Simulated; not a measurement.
# SrTiO3: symmetry broken, then relaxed and further scans

Aim: for SrTiO3, break the symmetry and see whether a relaxation comes back and disturb the structure and relax it again.

Method: DFT PBE+U, scalar-relativistic, plane waves, PAW.

1 further run of the same task is left out (it didn't finish).

### Step 1. The starting structure

It takes space group Pm-3m (No. 221, cubic). Conventional cell: a = 3.947 Å, b = 3.947 Å, c = 3.947 Å, α = 90.00°, β = 90.00°, γ = 90.00°. Sr (site symmetry m-3m) has 12 O at 2.79 Å as nearest neighbours. Around Ti (site symmetry m-3m) lie 6 O at 1.97 Å. O (site symmetry 4/mmm) is surrounded by 2 Ti at 1.97 Å and 4 Sr at 2.79 Å.

Coordinates:

```
Sr Ti O
1.0
     3.94710    0.00000    0.00000
     0.00000    3.94710    0.00000
     0.00000    0.00000    3.94710
Sr Ti O
1 1 3
Direct
  0.00000 0.00000 0.00000
  0.50000 0.50000 0.50000
  0.00000 0.50000 0.50000
  0.50000 0.00000 0.50000
  0.50000 0.50000 0.00000
```

It is the result of an earlier relaxation at this level (volume 12.30 Å³/atom; gap on the mesh: 2.30 eV).

### Step 2. Zero of energy

The reference gives a free energy of -7751.0135 eV, pressure 0.01 GPa, largest force 0.000 eV/Å and gap on the mesh 2.30 eV. It was computed beforehand with the settings of the runs below.

### Step 3. Breaking the symmetry

All atoms moved at random, sigma 0.25 Å a component. Displacements in the unstrained cell, with the mean shift removed:

```tsv
atom	ux (Å)	uy (Å)	uz (Å)
Sr1	-0.040	-0.072	-0.071
Ti2	0.250	-0.001	0.077
O3	-0.055	0.427	0.271
O4	0.096	-0.273	-0.331
O5	-0.251	-0.081	0.054
```

### Step 4. Single point of the disturbed structure

Input file input.yaml:

```yaml
crystal:
  lattice:
    - [3.947104762, 0.0, 0.0]
    - [0.0, 3.947104762, 0.0]
    - [0.0, 0.0, 3.947104762]
  atoms:
    - { symbol: Sr, position: [-0.010114064, -0.0181158283, -0.0180181791] }
    - { symbol: Ti, position: [0.5632721257, 0.4997125846, 0.5194609738] }
    - { symbol: O, position: [-0.0139374521, 0.6081247119, 0.5685929998] }
    - { symbol: O, position: [0.5243685523, -0.069166379, 0.4162036995] }
    - { symbol: O, position: [0.4364108382, 0.4794449108, 0.0137605059] }
basis:
  ecutwfc: 420
kpoints:
  mp_grid: { grid: [6, 6, 6] }
hamiltonian:
  xc: pbe
  hubbard: { sites: [{ species: Ti, l: d, u_eff: 4.0 }] }
scf:
  occupations: { method: gaussian, width: 0.05 }
output:
  forces: true
  stress: true
  eigenvalues: true
```

On the command line:

```console
$ dft run input.yaml --threads 1 --pin off --max-ram 2560MiB --backend cpu --events-out ev --progress --plain --runs-dir out
```

The program printed (excerpt; [...] marks lines left out):

```text
Warning: RAYON_NUM_THREADS=1 ignored (pool sized by the plan → 1); use --threads N
Sr: projections on atomic orbitals take those of the free atom [Ar 3d10] 4s2 4p6 5s2, of charge +0.00 (hamiltonian.pseudopotentials.projection_atoms); the dataset's partial waves leave at most 2.8e-6 of an orbital's norm unspanned inside its sphere
Ti: projections on atomic orbitals take those of the free atom [Ne] 3s2 3p6 3d2 4s2, of charge +0.00 (hamiltonian.pseudopotentials.projection_atoms); the dataset's partial waves leave at most 4.1e-7 of an orbital's norm unspanned inside its sphere
[...]
SCF converged after 11 iterations
Free energy (F): -7748.824796 eV
[...]
E sigma→0 (E₀):  -7748.824796 eV
Fermi energy:    11.428690 eV
[...]
--- Forces (eV/Å), atoms counted from 1 ---
  atom   1  Sr     1.01769899     0.90819545     1.70222568
  atom   2  Ti    -3.44966723    -1.27098972    -0.37580282
  atom   3  O      1.95541859    -3.25006331    -1.13364593
  atom   4  O     -0.80589851     4.76133746     0.88189514
  atom   5  O      1.28242304    -1.14855485    -1.07468893
[...]
--- Stress (GPa, compression-positive) ---
       17.604981      -3.175896       4.507869
       -3.175898      17.063216       2.623672
        4.507871       2.623674       7.165462
  P = ⅓ Tr σ = 13.9446 GPa (139.446 kbar)
--- Band table (eV; the first three rows and the last of 112) ---
[... band rows left out ...]
[...]
Occupation matrices written to <dir>
```

Wall time 20 s (1 thread of Intel Xeon Platinum 8488C (Sapphire Rapids), shared host); peak memory 0.6 GiB.

### Step 5. Relaxation of the disturbed structure

input.yaml, as its differences from that of step 4:

```diff
@@ -24 +24,5 @@
   eigenvalues: true
+relax:
+  adjacent_minimum: "off"
+  f_tol: 0.01
+  max_steps: 80
```

On the command line:

```console
$ dft run input.yaml --threads 1 --pin off --max-ram 2560MiB --backend cpu --events-out ev --progress --plain --runs-dir out
```

The program printed (excerpt; [...] marks lines left out):

```text
Warning: output.stress: scf.convergence.dr2_threshold = 1e-7 eV (the SCF's general default) is looser than the 5e-10 eV advised for a printed stress (1e-10 eV for each atom of the cell: 5). What an SCF threshold leaves in a stress goes as its square root, and in the free energy as the [...]
Warning: RAYON_NUM_THREADS=1 ignored (pool sized by the plan → 1); use --threads N
[...]
[... band rows left out ...]
[...]
Occupation matrices written to <dir>
--- Relaxed structure (6 steps of the walk, 6 accepted, 0 SCFs on fresh bases) ---
  F+E_penalty+E_count = -7751.01352844 eV   max|allowed force component| = 1.120e-3 eV/Å
  atoms:
    - { symbol: Sr, position: [0.0005518152291826922, 0.00027144183695228453, -0.0005453078936390131] }
    - { symbol: Ti, position: [0.500546397217963, 0.5002721768090557, 0.4994771843664387] }
    - { symbol: O, position: [-0.00033762099369005896, 0.49981823174037077, 0.500380002293392] }
    - { symbol: O, position: [0.4996628457567339, -0.00016988651450975154, 0.5003608807156967] }
    - { symbol: O, position: [0.49957656288981045, 0.499808036128131, 0.0003272404181117608] }
```

Run time: 97 s. Hardware: 1 thread of Intel Xeon Platinum 8488C (Sapphire Rapids), shared host; peak memory 0.63 GiB.

Relaxation path:

| step | energy from step 1 (eV/cell) | largest force component (eV/Å) |
| --- | --- | --- |
| 1 | 0.0000 | 4.7613 |
| 2 | -1.4970 | 1.8806 |
| 3 | -2.0647 | 0.6854 |
| 4 | -2.1886 | 0.0179 |
| 5 | -2.1886 | 0.0178 |
| 6 | -2.1887 | 0.0011 |

Step 1 is the start.

[end of part 1 of 3]
